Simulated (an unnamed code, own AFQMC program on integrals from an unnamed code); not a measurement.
# AsH₃ (singlet): AFQMC on the coupled-cluster ladder as a free ligand, def2-TZVP

Aim: compute AsH₃ (singlet) with auxiliary-field quantum Monte Carlo on the same integrals as coupled cluster, and set the energies side by side.

Program: unnamed code, Gaussian basis, and an in-house AFQMC program on its integrals; all values are calculated. Level of theory: def2-TZVP, frozen cores. These are calculated values, not measurements.

Plan: PBE (unrestricted); r2SCAN (unrestricted); CCSD(T) on RHF; PBE0 (unrestricted); B3LYP (unrestricted); wB97M-V (unrestricted); CCSDT(Q) on RHF; B2PLYP (unrestricted); Phaseless AFQMC, CISD trial on RHF; Phaseless AFQMC, single-determinant trial on RHF; Free-projection AFQMC, CISD trial on RHF; UHF.

## 1. The geometry

The geometry is a PBE0/def2-SVP stationary point (not a proven minimum). No spin-orbit coupling is included. The filled d shell of As may be among the frozen orbitals whatever the setting's name suggests; the logs give the count.

4 atoms, charge 0, spin multiplicity 1.

Atoms are counted from 1 here; the program's logs count them from 0.

Bond lengths: As1–H2 1.525 Å, As1–H3 1.525 Å, As1–H4 1.525 Å. Angles: H2–As1–H3 92.0°, H2–As1–H4 92.0°, H3–As1–H4 92.0°.

## 2. PBE (unrestricted)

in.yaml reads:

```yaml
crystal:
  periodic: [false, false, false]
  atoms:
    - {symbol: As, position_ang: [-0.632097, 0.322906, -0.959999]}
    - {symbol: H, position_ang: [-1.688889, 1.421803, -0.985754]}
    - {symbol: H, position_ang: [-1.526461, -0.630278, -1.745235]}
    - {symbol: H, position_ang: [0.020887, 0.846319, -2.234632]}
basis:
  gaussian: {orbitals: def2-TZVP}
magnetization: {spin_polarized: true, initial_magnetization: 0}
hamiltonian: {xc: {name: PBE}}
output: {orbitals: {seedname: orbitals}}
```

On the command line:

```console
$ dft run in.yaml --threads 1 --pin off --events-out ev --progress --plain --max-ram 8192MiB --backend cpu
```

Log:

```text
Functional definition: PBE
  name "PBE"
  cite "Perdew, Burke & Ernzerhof, Phys. Rev. Lett. 77, 3865 (1996) doi:10.1103/PhysRevLett.77.3865"
  parent pbe
  parameter kappa = 0.804
  parameter beta = 0.06672455060314922
  exchange = pbe_x(kappa = kappa, mu = beta*pi^2/3)
  correlation = pbe_c(beta = beta)
505 factors; their error is unknown
mean field evaluation 1: about -60879.8598 eV, gradient 1.3e1 eV
mean field evaluation 2: about -60880.1912 eV, gradient 9.9e0 eV
mean field evaluation 4: about -60880.4909 eV, gradient 4.4e-1 eV
mean field evaluation 8: about -60880.4859 eV, gradient 3.8e-3 eV
mean field -60880.48590651 eV, -2237.3165907886 hartree, gradient 1.6e-5 eV, S^2 0.000000; 0 other end points of the search recorded, 0 dependent functions left out
reference -60880.48593558 eV, -2237.3165918570 hartree; 18, 18 occupied and 48, 48 virtual orbitals, 505 factors
Total energy: -60880.48593558 eV, -2237.3165918570 hartree
```

Run time: 1 s. Hardware: 1 thread of AMD EPYC 7R13 (Zen 3), shared host; peak memory 1.7 GiB.

From the report: ⟨S²⟩ of the determinant 0.000 (pure singlet: 0.00).

## 3. r2SCAN (unrestricted)

Edit in.yaml of step 2 so:

```diff
@@ -10,3 +10,2 @@
 magnetization: {spin_polarized: true, initial_magnetization: 0}
-hamiltonian: {xc: {name: PBE}}
-output: {orbitals: {seedname: orbitals}}
+hamiltonian: {xc: {name: r2SCAN}}
```

Launched as before.

Log:

```text
Functional definition: r2SCAN
  name "r2SCAN"
  cite "Furness, Kaplan, Ning, Perdew & Sun, J. Phys. Chem. Lett. 11, 8208 (2020) doi:10.1021/acs.jpclett.0c02405"
  cite "Furness, Kaplan, Ning, Perdew & Sun, J. Phys. Chem. Lett. 11, 9248 (2020) doi:10.1021/acs.jpclett.0c03077"
  parent r2scan
  parameter k0 = 0.174
  parameter k1 = 0.065
  parameter a1 = 4.9479
  exchange = r2scan_x(k0 = k0, k1 = k1, a1 = a1)
  correlation = r2scan_c
505 factors; their error is unknown
mean field evaluation 1: about -60889.1707 eV, gradient 9.1e0 eV
mean field evaluation 2: about -60889.4192 eV, gradient 5.6e0 eV
mean field evaluation 4: about -60889.5335 eV, gradient 3.6e-1 eV
mean field evaluation 8: about -60889.5301 eV, gradient 1.2e-3 eV
mean field -60889.53014008 eV, -2237.6489602419 hartree, gradient 5.0e-6 eV, S^2 0.000000; 0 other end points of the search recorded, 0 dependent functions left out
reference -60889.53014898 eV, -2237.6489605692 hartree; 18, 18 occupied and 48, 48 virtual orbitals, 505 factors
Total energy: -60889.53014898 eV, -2237.6489605692 hartree
```

Run time: 2.1 s. Hardware: 1 thread of AMD EPYC 7R13 (Zen 3), shared host; peak memory 1.7 GiB.

From the report: ⟨S²⟩ of the determinant 0.000 (pure singlet: 0.00).

## 4. CCSD(T) on RHF

Edit in.yaml of step 3 so:

```diff
@@ -9,3 +9,3 @@
   gaussian: {orbitals: def2-TZVP}
-magnetization: {spin_polarized: true, initial_magnetization: 0}
-hamiltonian: {xc: {name: r2SCAN}}
+magnetization: {spin_polarized: false}
+correlation: {method: ccsd_t, electrons: outside_noble_gas, hamiltonian_folder: ham}
```

On the command line:

```console
$ dft run in.yaml --threads 1 --pin off --events-out ev --progress --plain --max-ram 24576MiB --backend cuda --devices 0, --max-vram 18GiB
```

Log:

```text
Functional definition: HF
  name "HF"
  cite "Fock, Z. Phys. 61, 126 (1930) doi:10.1007/BF01340294"
  parent pbe
  exchange = exact_x
  correlation = 0
474 factors; integrals over basis functions are off by at most 1.1e-3 eV
mean field evaluation 1: about -60842.2480 eV, gradient 8.7e0 eV
mean field evaluation 2: about -60842.2890 eV, gradient 8.7e0 eV
mean field evaluation 4: about -60842.7654 eV, gradient 6.6e-1 eV
mean field evaluation 8: about -60842.7684 eV, gradient 1.3e-3 eV
mean field evaluation 16: about -60842.7642 eV, gradient 8.5e-1 eV
mean field -60842.76840721 eV, -2235.9304982553 hartree, gradient 9.7e-7 eV, S^2 0.000000; 1 other end points of the search recorded, 0 dependent functions left out
14 core orbitals not correlated: weight in the atoms' cores, before any rotation towards them, 1.000 or more for the frozen orbitals, at most 0.000 for the correlated occupied ones
reference -60842.76840721 eV, -2235.9304982553 hartree; 4, 4 occupied and 48, 48 virtual orbitals, 474 factors
second order -4.04528387 eV of doubles, -0.00000000 eV of singles
cycle   1  -4.59914893 eV  change   -5.5e-1 eV  update   5.8e-2
cycle   2  -4.80159501 eV  change   -2.0e-1 eV  update   2.0e-2
cycle   3  -4.81340059 eV  change   -1.2e-2 eV  update   5.6e-3
cycle   4  -4.81186427 eV  change    1.5e-3 eV  update   1.8e-3
cycle   5  -4.81142534 eV  change    4.4e-4 eV  update   4.9e-4
cycle   6  -4.81144868 eV  change   -2.3e-5 eV  update   1.3e-4
cycle   7  -4.81148080 eV  change   -3.2e-5 eV  update   3.5e-5
cycle   8  -4.81147295 eV  change    7.9e-6 eV  update   9.5e-6
perturbative correction -0.14656787 eV, -0.0053862698 hartree
Total energy: -60847.72644803 eV, -2236.1127028946 hartree
```

Wall time 4.4 s (1 × NVIDIA H100 80GB HBM3 with 1 thread of AMD EPYC 7R13 (Zen 3), shared host); peak host memory 1.7 GiB.

From the report: correlation -4.9580 eV; T1 0.013; largest double amplitude 0.05.

This run also writes the integrals to the folder ham.

## 5. PBE0 (unrestricted)

Edit in.yaml of step 4 so:

```diff
@@ -9,3 +9,4 @@
   gaussian: {orbitals: def2-TZVP}
-magnetization: {spin_polarized: false}
-correlation: {method: ccsd_t, electrons: outside_noble_gas, hamiltonian_folder: ham}
+magnetization: {spin_polarized: true, initial_magnetization: 0}
+hamiltonian: {xc: {name: PBE0}}
+output: {orbitals: {seedname: orbitals}}
```

On the command line:

```console
$ dft run in.yaml --threads 1 --pin off --events-out ev --progress --plain --max-ram 8192MiB --backend cpu
```

Log:

```text
Functional definition: PBE0
  name "PBE0"
  cite "Adamo & Barone, J. Chem. Phys. 110, 6158 (1999) doi:10.1063/1.478522"
  cite "Perdew, Burke & Ernzerhof, Phys. Rev. Lett. 77, 3865 (1996) doi:10.1103/PhysRevLett.77.3865"
  parent pbe
  parameter a = 0.25
  parameter kappa = 0.804
  parameter beta = 0.06672455060314922
  exchange = (1 - a)*pbe_x(kappa = kappa, mu = beta*pi^2/3) + a*exact_x
  correlation = pbe_c(beta = beta)
474 factors; integrals over basis functions are off by at most 1.1e-3 eV
mean field evaluation 1: about -60882.1259 eV, gradient 7.4e0 eV
mean field evaluation 2: about -60882.2779 eV, gradient 4.1e0 eV
mean field evaluation 4: about -60882.3184 eV, gradient 6.1e-1 eV
mean field evaluation 8: about -60882.3444 eV, gradient 2.2e-2 eV
mean field -60882.34443460 eV, -2237.3848904363 hartree, gradient 2.4e-5 eV, S^2 0.000000; 0 other end points of the search recorded, 0 dependent functions left out
reference -60882.34445615 eV, -2237.3848912281 hartree; 18, 18 occupied and 48, 48 virtual orbitals, 474 factors
Total energy: -60882.34445615 eV, -2237.3848912281 hartree
```

It took 1.5 s on 1 thread of AMD EPYC 7R13 (Zen 3), shared host; peak memory 1.7 GiB.

From the report: ⟨S²⟩ of the determinant 0.000 (pure singlet: 0.00).

## 6. B3LYP (unrestricted)

Edit in.yaml of step 5 so:

```diff
@@ -10,3 +10,2 @@
 magnetization: {spin_polarized: true, initial_magnetization: 0}
-hamiltonian: {xc: {name: PBE0}}
-output: {orbitals: {seedname: orbitals}}
+hamiltonian: {xc: {name: B3LYP}}
```

Launched as before.

Log:

```text
Functional definition: B3LYP
  name "B3LYP"
  cite "Stephens, Devlin, Chabalowski & Frisch, J. Phys. Chem. 98, 11623 (1994) doi:10.1021/j100096a001"
  cite "Becke, Phys. Rev. A 38, 3098 (1988) doi:10.1103/PhysRevA.38.3098"
  cite "Lee, Yang & Parr, Phys. Rev. B 37, 785 (1988) doi:10.1103/PhysRevB.37.785"
  cite "Vosko, Wilk & Nusair, Can. J. Phys. 58, 1200 (1980) doi:10.1139/p80-159"
  parameter a0 = 0.2
  parameter ax = 0.72
  parameter ac = 0.81
  exchange = (1 - a0 - ax)*slater_x + ax*b88_x + a0*exact_x
  correlation = (1 - ac)*vwn_rpa_c + ac*lyp_c
548 factors; their error is unknown
mean field evaluation 1: about -60890.6932 eV, gradient 9.3e0 eV
mean field evaluation 2: about -60890.9230 eV, gradient 5.7e0 eV
mean field evaluation 4: about -60891.0044 eV, gradient 2.8e-1 eV
mean field evaluation 8: about -60891.2025 eV, gradient 1.2e-2 eV
mean field -60891.20253491 eV, -2237.7104196186 hartree, gradient 3.8e-6 eV, S^2 0.000000; 0 other end points of the search recorded, 0 dependent functions left out
reference -60891.20273391 eV, -2237.7104269316 hartree; 18, 18 occupied and 48, 48 virtual orbitals, 548 factors
Total energy: -60891.20273391 eV, -2237.7104269316 hartree
```

Wall time 1.3 s (1 thread of AMD EPYC 7R13 (Zen 3), shared host); peak memory 1.7 GiB.

From the report: ⟨S²⟩ of the determinant 0.000 (pure singlet: 0.00).

## 7. wB97M-V (unrestricted)

Edit in.yaml of step 6 so:

```diff
@@ -10,2 +10,3 @@
 magnetization: {spin_polarized: true, initial_magnetization: 0}
-hamiltonian: {xc: {name: B3LYP}}
+hamiltonian: {xc: {name: wB97M-V}}
+output: {orbitals: {seedname: orbitals}}
```

The command is unchanged.

Log:

```text
Functional definition: wB97M-V
  name "wB97M-V"
  cite "Mardirossian & Head-Gordon, J. Chem. Phys. 144, 214110 (2016) doi:10.1063/1.4952647"
  cite "Becke, J. Chem. Phys. 107, 8554 (1997) doi:10.1063/1.475007"
  cite "Vydrov & Van Voorhis, J. Chem. Phys. 133, 244103 (2010) doi:10.1063/1.3521275"
  # Of w^i u^j: cxij and so on, Table III.
  parameter omega = 0.3/bohr
  parameter cx = 0.15
  parameter cx01 = 1.007
  parameter cx10 = 0.259
  parameter css00 = 0.443
  parameter css04 = -1.437
  parameter css10 = -4.535
  parameter css20 = -3.390
  parameter css43 = 4.278
  parameter cos00 = 1.000
  parameter cos10 = 1.358
  parameter cos20 = 2.924
  parameter cos21 = -8.812
  parameter cos60 = -1.390
  parameter cos61 = 9.142
  parameter b = 6.0
  parameter c = 0.01
  gx(w, u) = 1 - cx + cx01*u + cx10*w
  gss(w, u) = css00 + css04*u^4 + css10*w + css20*w^2 + css43*w^4*u^3
  gos(w, u) = cos00 + cos10*w + (cos20 + cos21*u)*w^2 + (cos60 + cos61*u)*w^6
  exchange = spin_sum(e_x_unif_sr(omega)*gx(b97_w, b97_u_x)) + cx*exact_x_sr(omega) + exact_x_lr(omega)
  correlation = spin_sum(e_c_pw_mod_same_spin*gss(b97_w, b97_u_same))
      + integral(e_c_pw_mod_opposite_spin*gos(b97_w_opposite, b97_u_opposite)) + vv10(b, c)
536 factors; their error is unknown
124 factors; integrals over basis functions are off by at most 2.3e-5 eV
mean field evaluation 1: about -60885.7377 eV, gradient 6.6e0 eV
mean field evaluation 2: about -60885.8541 eV, gradient 4.1e0 eV
mean field evaluation 4: about -60885.8792 eV, gradient 1.9e-1 eV
mean field evaluation 8: about -60886.0304 eV, gradient 2.4e-2 eV
mean field -60886.03037306 eV, -2237.5203461764 hartree, gradient 9.0e-5 eV, S^2 0.000000; 0 other end points of the search recorded, 0 dependent functions left out
reference -60886.03040483 eV, -2237.5203473438 hartree; 18, 18 occupied and 48, 48 virtual orbitals, 536 factors
Total energy: -60886.03040483 eV, -2237.5203473438 hartree
```

It took 4.1 s on 1 thread of AMD EPYC 7R13 (Zen 3), shared host; peak memory 1.7 GiB.

From the report: ⟨S²⟩ of the determinant 0.000 (pure singlet: 0.00).

## 8. CCSDT(Q) on RHF

Edit in.yaml of step 7 so:

```diff
@@ -9,4 +9,3 @@
   gaussian: {orbitals: def2-TZVP}
-magnetization: {spin_polarized: true, initial_magnetization: 0}
-hamiltonian: {xc: {name: wB97M-V}}
-output: {orbitals: {seedname: orbitals}}
+magnetization: {spin_polarized: false}
+correlation: {method: ccsdt_q, electrons: outside_noble_gas}
```

On the command line:

```console
$ dft run in.yaml --threads 1 --pin off --events-out ev --progress --plain --max-ram 24576MiB --backend cuda --devices 0, --max-vram 18GiB
```

Log:

```text
Functional definition: HF
  name "HF"
  cite "Fock, Z. Phys. 61, 126 (1930) doi:10.1007/BF01340294"
  parent pbe
  exchange = exact_x
  correlation = 0
856 factors; integrals over basis functions are off by at most 2.4e-7 eV
mean field evaluation 1: about -60842.2481 eV, gradient 8.7e0 eV
mean field evaluation 2: about -60842.2898 eV, gradient 8.7e0 eV
mean field evaluation 4: about -60842.7656 eV, gradient 6.6e-1 eV
mean field evaluation 8: about -60842.7684 eV, gradient 1.4e-3 eV
mean field evaluation 16: about -60842.7643 eV, gradient 8.4e-1 eV
mean field -60842.76842943 eV, -2235.9304990718 hartree, gradient 1.1e-6 eV, S^2 0.000000; 1 other end points of the search recorded, 0 dependent functions left out
14 core orbitals not correlated: weight in the atoms' cores, before any rotation towards them, 1.000 or more for the frozen orbitals, at most 0.000 for the correlated occupied ones
reference -60842.76842943 eV, -2235.9304990718 hartree; 4, 4 occupied and 48, 48 virtual orbitals, 856 factors
second order -4.04531806 eV of doubles, -0.00000000 eV of singles
cycle   1  -4.59914645 eV  change   -5.5e-1 eV  update   6.6e-2
cycle   2  -4.93957493 eV  change   -3.4e-1 eV  update   2.7e-2
cycle   3  -4.98451046 eV  change   -4.5e-2 eV  update   1.0e-2
cycle   4  -4.97802071 eV  change    6.5e-3 eV  update   3.4e-3
cycle   5  -4.97855154 eV  change   -5.3e-4 eV  update   8.7e-4
cycle   6  -4.97797953 eV  change    5.7e-4 eV  update   3.3e-4
cycle   7  -4.97806606 eV  change   -8.7e-5 eV  update   8.9e-5
cycle   8  -4.97815087 eV  change   -8.5e-5 eV  update   3.1e-5
cycle   9  -4.97813492 eV  change    1.6e-5 eV  update   8.4e-6
cycle  10  -4.97812703 eV  change    7.9e-6 eV  update   2.1e-6
cycle  11  -4.97812826 eV  change   -1.2e-6 eV  update   5.7e-7
cycle  12  -4.97812868 eV  change   -4.2e-7 eV  update   2.0e-7
perturbative correction -0.00534573 eV, -0.0001964518 hartree
Total energy: -60847.75190383 eV, -2236.1136383781 hartree
```

Wall time 6 s (1 × NVIDIA H100 80GB HBM3 with 1 thread of AMD EPYC 7R13 (Zen 3), shared host); peak host memory 1.7 GiB.

From the report: correlation -4.9835 eV; T1 0.013; largest double amplitude 0.05.

## 9. B2PLYP (unrestricted)

Edit in.yaml of step 8 so:

```diff
@@ -9,3 +9,4 @@
   gaussian: {orbitals: def2-TZVP}
-magnetization: {spin_polarized: false}
-correlation: {method: ccsdt_q, electrons: outside_noble_gas}
+magnetization: {spin_polarized: true, initial_magnetization: 0}
+hamiltonian: {xc: {name: B2PLYP}}
+correlation: {electrons: outside_noble_gas}
```

On the command line:

```console
$ dft run in.yaml --threads 1 --pin off --events-out ev --progress --plain --max-ram 8192MiB --backend cpu
```

Log:

```text
Functional definition: B2PLYP
  name "B2PLYP"
  cite "Grimme, J. Chem. Phys. 124, 034108 (2006) doi:10.1063/1.2148954"
  cite "Becke, Phys. Rev. A 38, 3098 (1988) doi:10.1103/PhysRevA.38.3098"
  cite "Lee, Yang & Parr, Phys. Rev. B 37, 785 (1988) doi:10.1103/PhysRevB.37.785"
  parameter a = 0.53
  parameter c = 0.27
  exchange = (1 - a)*b88_x + a*exact_x
  correlation = (1 - c)*lyp_c + c*(mp2_os + mp2_ss)
474 factors; integrals over basis functions are off by at most 1.1e-3 eV
mean field evaluation 1: about -60876.8761 eV, gradient 5.2e0 eV
mean field evaluation 2: about -60876.8986 eV, gradient 5.2e0 eV
mean field evaluation 4: about -60877.0294 eV, gradient 4.3e-1 eV
mean field evaluation 8: about -60877.0309 eV, gradient 1.9e-3 eV
mean field -60877.03091357 eV, -2237.1896221402 hartree, gradient 5.8e-6 eV, S^2 0.000000; 0 other end points of the search recorded, 0 dependent functions left out
14 core orbitals not correlated: weight in the atoms' cores, before any rotation towards them, 1.000 or more for the frozen orbitals, at most 0.000 for the correlated occupied ones
reference -60877.03103970 eV, -2237.1896267754 hartree; 4, 4 occupied and 48, 48 virtual orbitals, 474 factors
second order -5.01428661 eV of doubles, -0.00000000 eV of singles
Total energy: -60878.38489709 eV, -2237.2393801166 hartree
```

Wall time 1.6 s (1 thread of AMD EPYC 7R13 (Zen 3), shared host); peak memory 1.7 GiB.

From the report: ⟨S²⟩ of the determinant 0.000 (pure singlet: 0.00).

## 10. Phaseless AFQMC, CISD trial on RHF

It reads the integrals that the CCSD(T) run on this determinant wrote.

On the command line:

```console
$ afqmc ham --method phaseless --trial cisd --walkers 4000 --populations 20 --least-time 60 --time-step 0.005 --steps-per-block 50 --equilibration-blocks 28 --max-blocks 4000 --target-error 0.0001 --factor-cut 1e-05 --seed 9354 --release-times 0.24,0.5,1,1.5 --release-step 0.02 --release-every 3 --taylor-order 6
```

Log:

```text
orbitals 52  electrons 4 4  factors 405 of 474
reference energy -2235.93049826 Eh
CCSD correlation -0.17681832 Eh in 9 cycles, weight of the determinant in the CISD state 0.9054
energy of the start -2236.107321 Eh
 block  time / (1/Eh)  mean weight  energy / Eh
     1     0.250  1.0001  -2236.106006
     2     0.500  1.0000  -2236.107208
     3     0.750  0.9997  -2236.108636
     4     1.000  0.9997  -2236.109788
     5     1.250  0.9997  -2236.110789
     6     1.500  1.0000  -2236.111460
     7     1.750  0.9996  -2236.111817
     8     2.000  0.9999  -2236.112294
     9     2.250  0.9997  -2236.112500
    10     2.500  1.0000  -2236.112740
    11     2.750  1.0000  -2236.112814
    12     3.000  1.0001  -2236.112790
    13     3.250  0.9999  -2236.112696
    14     3.500  0.9999  -2236.113396
    15     3.750  0.9999  -2236.113395
    16     4.000  0.9999  -2236.113488
    17     4.250  1.0000  -2236.113732
    18     4.500  1.0001  -2236.113838
    19     4.750  1.0001  -2236.113608
    20     5.000  1.0003  -2236.113668
    21     5.250  0.9998  -2236.113512
    22     5.500  1.0001  -2236.113394
    23     5.750  1.0001  -2236.113039
    24     6.000  1.0000  -2236.112994
    25     6.250  1.0000  -2236.112961
    26     6.500  1.0002  -2236.113370
    27     6.750  0.9999  -2236.113451
    28     7.000  1.0000  -2236.113662
    29     7.250  1.0000  -2236.113634
    30     7.500  1.0001  -2236.113459
    31     7.750  0.9998  -2236.113443
    32     8.000  1.0003  -2236.113444
    33     8.250  1.0002  -2236.113623
    34     8.500  0.9998  -2236.113363
    35     8.750  1.0000  -2236.113228
    36     9.000  1.0001  -2236.113165
    37     9.250  1.0000  -2236.113130
    38     9.500  1.0001  -2236.113384
    39     9.750  1.0000  -2236.113273
    40    10.000  1.0001  -2236.112934
    41    10.250  0.9999  -2236.113248
    42    10.500  1.0001  -2236.113502
    43    10.750  0.9999  -2236.113352
    44    11.000  1.0002  -2236.113091
    45    11.250  0.9998  -2236.113216
    46    11.500  1.0000  -2236.113224
    47    11.750  0.9998  -2236.113032
    48    12.000  1.0000  -2236.112747
    49    12.250  0.9999  -2236.113131
    50    12.500  0.9999  -2236.113101
    51    12.750  1.0002  -2236.113530
    52    13.000  1.0000  -2236.113679
    53    13.250  1.0001  -2236.113388
    54    13.500  1.0001  -2236.113842
    55    13.750  1.0002  -2236.113969
    56    14.000  0.9999  -2236.113795
    57    14.250  1.0001  -2236.113930
    58    14.500  1.0001  -2236.113806
    59    14.750  1.0002  -2236.113676
    60    15.000  0.9998  -2236.113523
    61    15.250  0.9998  -2236.113472
    62    15.500  1.0000  -2236.113678
    63    15.750  0.9999  -2236.113473
    64    16.000  0.9999  -2236.113646
    65    16.250  0.9997  -2236.113649
    66    16.500  0.9999  -2236.113487
    67    16.750  0.9999  -2236.113240
    68    17.000  1.0001  -2236.113535
    69    17.250  1.0000  -2236.113412
    70    17.500  1.0000  -2236.113248
    71    17.750  0.9998  -2236.113291
    72    18.000  0.9997  -2236.113841
    73    18.250  1.0000  -2236.113303
    74    18.500  1.0000  -2236.113504
    75    18.750  1.0004  -2236.113384
    76    19.000  1.0001  -2236.113232
    77    19.250  1.0000  -2236.113590
    78    19.500  1.0000  -2236.113173
error from the spread of 20 populations
released: time / (1/Eh)  energy / Eh  error  mean overlap
  0.24  -2236.113492  0.000070  0.9990
  0.50  -2236.113603  0.000057  0.9962
  1.00  -2236.113621  0.000052  0.9947
  1.50  -2236.113687  0.000059  0.9926
energy -2236.113420 +/- 0.000091 Eh
```

Energy -60847.7460 ± 0.0025 eV. Caveats: constraint bias not in the error.

(Part 1 of 2 ends here.)
